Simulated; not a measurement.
**TiSi: biaxial against axial strain**

This session takes TiSi and sets out to map the energy over biaxial and axial strain.

Computed with an electronic-structure code (DFT LDA, scalar-relativistic, plane waves, PAW, unless a step's input says otherwise).

## Step 1: The system as given

Symmetry: Cmmm, No. 65, orthorhombic system. The conventional cell has a = 3.632 Å, b = 4.235 Å, c = 3.804 Å, α = 90.00°, β = 90.00°, γ = 90.00°. Around Ti (site symmetry mmm) lie 8 Si at 2.63 to 2.85 Å and 4 Ti at 2.79 Å. Si (site symmetry mmm) is surrounded by 8 Ti at 2.63 to 2.85 Å.

As a file:

```
CELL_PARAMETERS angstrom
1.81618 -2.11762 0.00000
1.81618 2.11762 0.00000
0.00000 0.00000 3.80393
ATOMIC_POSITIONS crystal
Ti 0.50000 0.50000 0.00000
Si 0.00000 0.00000 0.50000
```

It goes back to an entry of the Materials Project, which need not be the stable form.

No relaxation comes first: the listed cell is the starting point.

## Step 2: Zero of energy

The reference gives a free energy of -3060.1745 eV, pressure -7.85 GPa, largest force 0.000 eV/Å and gap on the mesh none (metal). It was computed beforehand with the settings of the runs below.

## Step 3: Setting up biaxial against axial strain

The cell is strained by p along both x and y and by q along z, with fractional coordinates fixed.

## Step 4: p = -0.030, q = -0.030

Contents of input.yaml:

```yaml
crystal:
  lattice:
    - [1.76169266, -2.05409528, 0.0]
    - [1.76169266, 2.05409528, 0.0]
    - [0.0, 0.0, 3.68981598]
  atoms:
    - { symbol: Ti, position: [0.5, 0.5, 0.0] }
    - { symbol: Si, position: [0.0, 0.0, 0.5] }
basis:
  ecutwfc: 420
kpoints:
  mp_grid: { grid: [18, 18, 12] }
hamiltonian:
  xc: lda
scf:
  occupations: { method: gaussian, width: 0.15 }
output:
  forces: true
  stress: true
  eigenvalues: true
```

The program printed (excerpt; [...] marks lines left out):

```text
Warning: RAYON_NUM_THREADS=1 ignored (pool sized by the plan → 1); use --threads N
[...]
Pseudopotentials: kind: paw
Pseudopotential: Ti, paw, valence charge 12, recommended cutoff 420 eV (normal), Ti.paw
Pseudopotential: Si, paw, valence charge 4, recommended cutoff 420 eV (normal), Si.paw
Functional definition: SPW92
[...]
Crystal: 2 atoms, lattice volume = 26.705 Å³
Basis set: ecut = 420 eV, 535 PW (Γ)
Bands: 12, of which v1, the nominal top of the filled ones, is band 8 counted from 1 (7 counted from 0)
Symmetry: 8 space group operations
Space group: Cmmm (ITA 65), of the structure as read, at distance tolerance 3.0e-5 Å
k-points: 637 of 3888
[...]
SCF iter   1: F=—  HF=-3060.202773 eV  |F-HF|=—  |Δ(HF+E_count)|=         —  Δρ=6.56e-3  dr2=6.92e-3  ethr=1.77e-3  ⟨swp⟩=5.0  Hψ=40994  notcnv=0
[...]
SCF iter   6: F=-3060.200573 eV  HF=-3060.200573 eV  |F-HF|=6.00e-11  |Δ(HF+E_count)|=   2.19e-8  Δρ=1.68e-6  dr2=2.91e-10  ethr=2.64e-10  ⟨swp⟩=2.0  Hψ=25563  notcnv=0
the search or the solves at the SCF's close seem to have found levels that the self-consistency loop had missed (the run counts 1). By its estimate they hold under 1e-12 electrons; where the run keeps them, the occupations were computed again with them
[...]
SCF converged after 6 iterations
Free energy (F): -3060.200573 eV
[...]
E sigma→0 (E₀):  -3060.194441 eV
Entropy (-TS):   -0.012264 eV (-6.132 meV/atom)
Fermi energy:    14.545105 eV
[...]
--- Forces (eV/Å), atoms counted from 1 ---
  atom   1  Ti    -0.00000000     0.00000000     0.00000000
  atom   2  Si     0.00000000     0.00000000     0.00000000
[...]
--- Stress (GPa, compression-positive) ---
        5.931373       0.000000       0.000000
        0.000000       3.237344       0.000000
        0.000000       0.000000       7.786913
  P = ⅓ Tr σ = 5.6519 GPa (56.519 kbar)
--- Band table (eV; the first three rows and the last of 637) ---
  k-point 0: bands = ["-41.3763", "-18.1245", "-17.6209", "-17.4819", "2.3509", "11.9001", "12.9876", "13.2457", "16.3517", "17.0965", "17.7258", "20.2476"]
[...]
```

Run time: 9.7 s. Hardware: 1 thread of an x86-64 CPU, shared host; peak memory 0.55 GiB.

## Step 5: Point p = -0.030, q = 0.000

input.yaml, as its differences from that of step 4:

```diff
@@ -4,3 +4,3 @@
     - [1.76169266, 2.05409528, 0.0]
-    - [0.0, 0.0, 3.68981598]
+    - [0.0, 0.0, 3.803934]
   atoms:
```

The program printed (excerpt; [...] marks lines left out):

```text
Warning: RAYON_NUM_THREADS=1 ignored (pool sized by the plan → 1); use --threads N
[...]
[... 4 set-up lines as earlier in the session ...]
[...]
Crystal: 2 atoms, lattice volume = 27.530 Å³
Basis set: ecut = 420 eV, 543 PW (Γ)
Bands: 12, of which v1, the nominal top of the filled ones, is band 8 counted from 1 (7 counted from 0)
[... 2 set-up lines as earlier in the session ...]
k-points: 637 of 3888
[...]
SCF iter   1: F=—  HF=-3060.218966 eV  |F-HF|=—  |Δ(HF+E_count)|=         —  Δρ=6.84e-3  dr2=7.03e-3  ethr=1.77e-3  ⟨swp⟩=5.0  Hψ=40964  notcnv=0
[...]
SCF iter   6: F=-3060.216592 eV  HF=-3060.216592 eV  |F-HF|=1.42e-10  |Δ(HF+E_count)|=   1.08e-8  Δρ=2.00e-6  dr2=5.01e-10  ethr=2.41e-10  ⟨swp⟩=1.9  Hψ=25131  notcnv=0
[...]
SCF converged after 6 iterations
Free energy (F): -3060.216592 eV
[...]
E sigma→0 (E₀):  -3060.210563 eV
Entropy (-TS):   -0.012057 eV (-6.028 meV/atom)
Fermi energy:    14.067705 eV
[...]
--- Forces (eV/Å), atoms counted from 1 ---
  atom   1  Ti     0.00000000     0.00000000     0.00000000
  atom   2  Si     0.00000000     0.00000000     0.00000000
[...]
--- Stress (GPa, compression-positive) ---
        1.515446       0.000000       0.000000
        0.000000      -0.281809       0.000000
        0.000000       0.000000      -1.323567
  P = ⅓ Tr σ = -0.0300 GPa (-0.300 kbar)
--- Band table (eV; the first three rows and the last of 637) ---
  k-point 0: bands = ["-41.9221", "-18.6681", "-18.1537", "-18.0190", "1.9782", "11.4302", "12.1441", "12.8412", "15.8891", "16.5812", "17.2488", "19.8599"]
[...]
```

Run time: 7.2 s. Hardware: 1 thread of an x86-64 CPU, shared host; peak memory 0.55 GiB.

## Step 6: At p = -0.030, q = 0.030

input.yaml, as its differences from that of step 5:

```diff
@@ -4,3 +4,3 @@
     - [1.76169266, 2.05409528, 0.0]
-    - [0.0, 0.0, 3.803934]
+    - [0.0, 0.0, 3.91805202]
   atoms:
```

The program printed (excerpt; [...] marks lines left out):

```text
[...]
SCF converged after 6 iterations
Free energy (F): -3060.189269 eV
[...]
E sigma→0 (E₀):  -3060.183209 eV
Entropy (-TS):   -0.012122 eV (-6.061 meV/atom)
Fermi energy:    13.609792 eV
[...]
--- Forces (eV/Å), atoms counted from 1 ---
  atom   1  Ti     0.00000000     0.00000000     0.00000000
  atom   2  Si     0.00000000     0.00000000     0.00000000
[...]
--- Stress (GPa, compression-positive) ---
       -2.111473       0.000000       0.000000
        0.000000      -3.243661       0.000000
        0.000000       0.000000      -9.039497
  P = ⅓ Tr σ = -4.7982 GPa (-47.982 kbar)
--- Band table (eV; the first three rows and the last of 637) ---
  k-point 0: bands = ["-42.4350", "-19.1748", "-18.6567", "-18.5261", "1.6284", "10.9737", "11.3711", "12.4470", "15.4592", "16.1010", "16.7919", "19.4972"]
[...]
```

Run time: 7.2 s. Hardware: 1 thread of an x86-64 CPU, shared host; peak memory 0.55 GiB.

## Step 7: p = 0.000, q = -0.030

input.yaml, as its differences from that of step 6:

```diff
@@ -2,5 +2,5 @@
   lattice:
-    - [1.76169266, -2.05409528, 0.0]
-    - [1.76169266, 2.05409528, 0.0]
-    - [0.0, 0.0, 3.91805202]
+    - [1.816178, -2.117624, 0.0]
+    - [1.816178, 2.117624, 0.0]
+    - [0.0, 0.0, 3.68981598]
   atoms:
```

The program printed (excerpt; [...] marks lines left out):

```text
[...]
SCF converged after 6 iterations
Free energy (F): -3060.196490 eV
[...]
E sigma→0 (E₀):  -3060.189615 eV
Entropy (-TS):   -0.013750 eV (-6.875 meV/atom)
Fermi energy:    13.531280 eV
[...]
--- Forces (eV/Å), atoms counted from 1 ---
  atom   1  Ti    -0.00000000     0.00000000    -0.00000000
  atom   2  Si     0.00000000     0.00000000     0.00000000
[...]
--- Stress (GPa, compression-positive) ---
       -4.742856      -0.000000       0.000000
       -0.000000      -4.841773      -0.000000
        0.000000      -0.000000      -0.222456
  P = ⅓ Tr σ = -3.2690 GPa (-32.690 kbar)
--- Band table (eV; the first three rows and the last of 637) ---
  k-point 0: bands = ["-42.5040", "-19.2200", "-18.8214", "-18.7085", "1.7804", "11.1553", "12.2985", "12.3470", "15.1748", "15.8683", "16.3777", "18.5859"]
[...]
```

It took 9.9 s on 1 thread of an x86-64 CPU, shared host; peak memory 0.55 GiB.

## Step 8: Point p = 0.000, q = 0.030

input.yaml, as its differences from that of step 7:

```diff
@@ -4,3 +4,3 @@
     - [1.816178, 2.117624, 0.0]
-    - [0.0, 0.0, 3.68981598]
+    - [0.0, 0.0, 3.91805202]
   atoms:
```

The program printed (excerpt; [...] marks lines left out):

```text
Warning: RAYON_NUM_THREADS=1 ignored (pool sized by the plan → 1); use --threads N
[...]
[... 4 set-up lines as earlier in the session ...]
[...]
Crystal: 2 atoms, lattice volume = 30.138 Å³
Basis set: ecut = 420 eV, 573 PW (Γ)
Bands: 12, of which v1, the nominal top of the filled ones, is band 8 counted from 1 (7 counted from 0)
[... 1 set-up line as earlier in the session ...]
Space group: Cmmm (ITA 65), of the structure as read, at distance tolerance 3.1e-5 Å
k-points: 637 of 3888
[...]
SCF iter   1: F=—  HF=-3060.116426 eV  |F-HF|=—  |Δ(HF+E_count)|=         —  Δρ=6.80e-3  dr2=7.72e-3  ethr=1.77e-3  ⟨swp⟩=5.0  Hψ=40995  notcnv=0
[...]
SCF iter   6: F=-3060.114038 eV  HF=-3060.114038 eV  |F-HF|=1.00e-11  |Δ(HF+E_count)|=   5.92e-9  Δρ=2.00e-6  dr2=6.73e-10  ethr=1.99e-10  ⟨swp⟩=2.0  Hψ=24260  notcnv=0
[...]
SCF converged after 6 iterations
Free energy (F): -3060.114038 eV
[...]
E sigma→0 (E₀):  -3060.107586 eV
Entropy (-TS):   -0.012904 eV (-6.452 meV/atom)
Fermi energy:    12.656695 eV
[...]
--- Forces (eV/Å), atoms counted from 1 ---
  atom   1  Ti     0.00000000     0.00000000     0.00000000
  atom   2  Si    -0.00000000     0.00000000     0.00000000
[...]
--- Stress (GPa, compression-positive) ---
      -10.704375      -0.000000       0.000000
       -0.000000     -10.104504      -0.000000
        0.000000      -0.000000     -14.174172
  P = ⅓ Tr σ = -11.6610 GPa (-116.610 kbar)
--- Band table (eV; the first three rows and the last of 637) ---
  k-point 0: bands = ["-43.5208", "-20.2397", "-19.8152", "-19.7040", "1.1117", "10.2535", "10.7361", "11.5907", "14.2979", "14.9025", "15.4926", "17.8786"]
[...]
```

Run time: 7.7 s. Hardware: 1 thread of an x86-64 CPU, shared host; peak memory 0.55 GiB.

## Step 9: p = 0.030, q = -0.030

input.yaml, as its differences from that of step 8:

```diff
@@ -2,5 +2,5 @@
   lattice:
-    - [1.816178, -2.117624, 0.0]
-    - [1.816178, 2.117624, 0.0]
-    - [0.0, 0.0, 3.91805202]
+    - [1.87066334, -2.18115272, 0.0]
+    - [1.87066334, 2.18115272, 0.0]
+    - [0.0, 0.0, 3.68981598]
   atoms:
```

The program printed (excerpt; [...] marks lines left out):

```text
Warning: RAYON_NUM_THREADS=1 ignored (pool sized by the plan → 1); use --threads N
[...]
[... 4 set-up lines as earlier in the session ...]
[...]
Crystal: 2 atoms, lattice volume = 30.110 Å³
Basis set: ecut = 420 eV, 585 PW (Γ)
Bands: 12, of which v1, the nominal top of the filled ones, is band 8 counted from 1 (7 counted from 0)
[... 2 set-up lines as earlier in the session ...]
k-points: 637 of 3888
[...]
SCF iter   1: F=—  HF=-3060.107394 eV  |F-HF|=—  |Δ(HF+E_count)|=         —  Δρ=6.23e-3  dr2=6.42e-3  ethr=1.77e-3  ⟨swp⟩=5.0  Hψ=40954  notcnv=0
[...]
SCF iter   6: F=-3060.105507 eV  HF=-3060.105507 eV  |F-HF|=1.17e-9  |Δ(HF+E_count)|=   2.95e-9  Δρ=1.87e-6  dr2=1.59e-9  ethr=1.50e-10  ⟨swp⟩=2.0  Hψ=24460  notcnv=0
[...]
SCF converged after 6 iterations
Free energy (F): -3060.105507 eV
[...]
E sigma→0 (E₀):  -3060.098273 eV
Entropy (-TS):   -0.014468 eV (-7.234 meV/atom)
Fermi energy:    12.586507 eV
[...]
--- Forces (eV/Å), atoms counted from 1 ---
  atom   1  Ti     0.00000000     0.00000000     0.00000000
  atom   2  Si     0.00000000     0.00000000     0.00000000
[...]
--- Stress (GPa, compression-positive) ---
      -13.002685       0.000000       0.000000
        0.000000     -10.420314       0.000000
        0.000000       0.000000      -6.478261
  P = ⅓ Tr σ = -9.9671 GPa (-99.671 kbar)
--- Band table (eV; the first three rows and the last of 637) ---
  k-point 0: bands = ["-43.5629", "-20.2471", "-19.9310", "-19.8434", "1.2565", "10.4780", "11.5088", "11.6783", "14.0976", "14.7376", "15.1370", "17.0781"]
[...]
```

Run time: 7.8 s. Hardware: 1 thread of an x86-64 CPU, shared host; peak memory 0.55 GiB.

## Step 10: At p = 0.030, q = 0.000

input.yaml, as its differences from that of step 9:

```diff
@@ -4,3 +4,3 @@
     - [1.87066334, 2.18115272, 0.0]
-    - [0.0, 0.0, 3.68981598]
+    - [0.0, 0.0, 3.803934]
   atoms:
```

The program printed (excerpt; [...] marks lines left out):

```text
[...]
SCF converged after 6 iterations
Free energy (F): -3060.049651 eV
[...]
E sigma→0 (E₀):  -3060.042503 eV
Entropy (-TS):   -0.014295 eV (-7.148 meV/atom)
Fermi energy:    12.163448 eV
[...]
--- Forces (eV/Å), atoms counted from 1 ---
  atom   1  Ti     0.00000000     0.00000000     0.00000000
  atom   2  Si     0.00000000     0.00000000     0.00000000
[...]
--- Stress (GPa, compression-positive) ---
      -15.383652       0.000000       0.000000
        0.000000     -12.930080       0.000000
        0.000000       0.000000     -12.590969
  P = ⅓ Tr σ = -13.6349 GPa (-136.349 kbar)
--- Band table (eV; the first three rows and the last of 637) ---
  k-point 0: bands = ["-44.0655", "-20.7564", "-20.4218", "-20.3319", "0.9370", "10.0337", "10.8871", "11.1442", "13.6508", "14.2530", "14.7074", "16.7339"]
[...]
```

It took 8 s on 1 thread of an x86-64 CPU, shared host; peak memory 0.57 GiB.

## Step 11: Point p = 0.030, q = 0.030

input.yaml, as its differences from that of step 10:

```diff
@@ -4,3 +4,3 @@
     - [1.87066334, 2.18115272, 0.0]
-    - [0.0, 0.0, 3.803934]
+    - [0.0, 0.0, 3.91805202]
   atoms:
```

The program printed (excerpt; [...] marks lines left out):

```text
Warning: RAYON_NUM_THREADS=1 ignored (pool sized by the plan → 1); use --threads N
[...]
[... 4 set-up lines as earlier in the session ...]
[...]
Crystal: 2 atoms, lattice volume = 31.973 Å³
Basis set: ecut = 420 eV, 621 PW (Γ)
Bands: 12, of which v1, the nominal top of the filled ones, is band 8 counted from 1 (7 counted from 0)
[... 1 set-up line as earlier in the session ...]
Space group: Cmmm (ITA 65), of the structure as read, at distance tolerance 3.2e-5 Å
k-points: 637 of 3888
[...]
SCF iter   1: F=—  HF=-3059.963000 eV  |F-HF|=—  |Δ(HF+E_count)|=         —  Δρ=6.40e-3  dr2=7.85e-3  ethr=1.77e-3  ⟨swp⟩=5.0  Hψ=41190  notcnv=0
[...]
SCF iter   6: F=-3059.960783 eV  HF=-3059.960783 eV  |F-HF|=8.14e-11  |Δ(HF+E_count)|=   1.74e-9  Δρ=1.86e-6  dr2=6.82e-10  ethr=2.48e-10  ⟨swp⟩=2.0  Hψ=24337  notcnv=0
the search or the solves at the SCF's close seem to have found levels that the self-consistency loop had missed (the run counts 1). By its estimate they hold under 1e-12 electrons; where the run keeps them, the occupations were computed again with them
[...]
SCF converged after 6 iterations
Free energy (F): -3059.960783 eV
[...]
E sigma→0 (E₀):  -3059.953916 eV
Entropy (-TS):   -0.013735 eV (-6.867 meV/atom)
Fermi energy:    11.761372 eV
[...]
--- Forces (eV/Å), atoms counted from 1 ---
  atom   1  Ti     0.00000000     0.00000000     0.00000000
  atom   2  Si     0.00000000     0.00000000     0.00000000
[...]
--- Stress (GPa, compression-positive) ---
      -17.226903       0.000000       0.000000
        0.000000     -14.871562       0.000000
        0.000000       0.000000     -17.869984
  P = ⅓ Tr σ = -16.6561 GPa (-166.561 kbar)
--- Band table (eV; the first three rows and the last of 637) ---
  k-point 0: bands = ["-44.5376", "-21.2321", "-20.8843", "-20.7923", "0.6362", "9.6025", "10.1632", "10.7900", "13.2372", "13.8022", "14.2967", "16.4116"]
[...]
```

It took 11 s on 1 thread of an x86-64 CPU, shared host; peak memory 0.58 GiB.

## Step 12: All points together

Energy above the undisturbed cell in meV/atom; points alike by symmetry are filled in, and a dash was not computed:

```csv
p \ q,-0.030,-0.015,0.000,0.015,0.030
-0.030,-13.1,–,-21.1,–,-7.4
-0.015,–,–,–,–,–
0.000,-11.0,–,0.0,–,30.2
0.015,–,–,–,–,–
0.030,34.5,–,62.4,–,106.8
```

Pressure in GPa:

| p \ q | -0.030 | -0.015 | 0.000 | 0.015 | 0.030 |
| --- | --- | --- | --- | --- | --- |
| -0.030 | 5.7 | – | 0.0 | – | -4.8 |
| -0.015 | – | – | – | – | – |
| 0.000 | -3.3 | – | -7.8 | – | -11.7 |
| 0.015 | – | – | – | – | – |
| 0.030 | -10.0 | – | -13.6 | – | -16.7 |

## Step 13: Outcome

| quantity | value |
| --- | --- |
| highest point | 106.8 meV/atom at (p, q) = (0.030, 0.030) |
| lowest point away from the origin | -21.1 meV/atom at (-0.030, 0.000) |

**Reading.** Of the points run, the lowest is (-0.030, 0.000), 21.1 meV/atom below the undisturbed cell, which was taken as given and not relaxed at this level. At |p| = |q| = 0.030, points where p and q have the same sign cost 46.9 meV/atom on average, those of opposite sign 13.5: stretching in the plane is cheaper with a contraction along z.
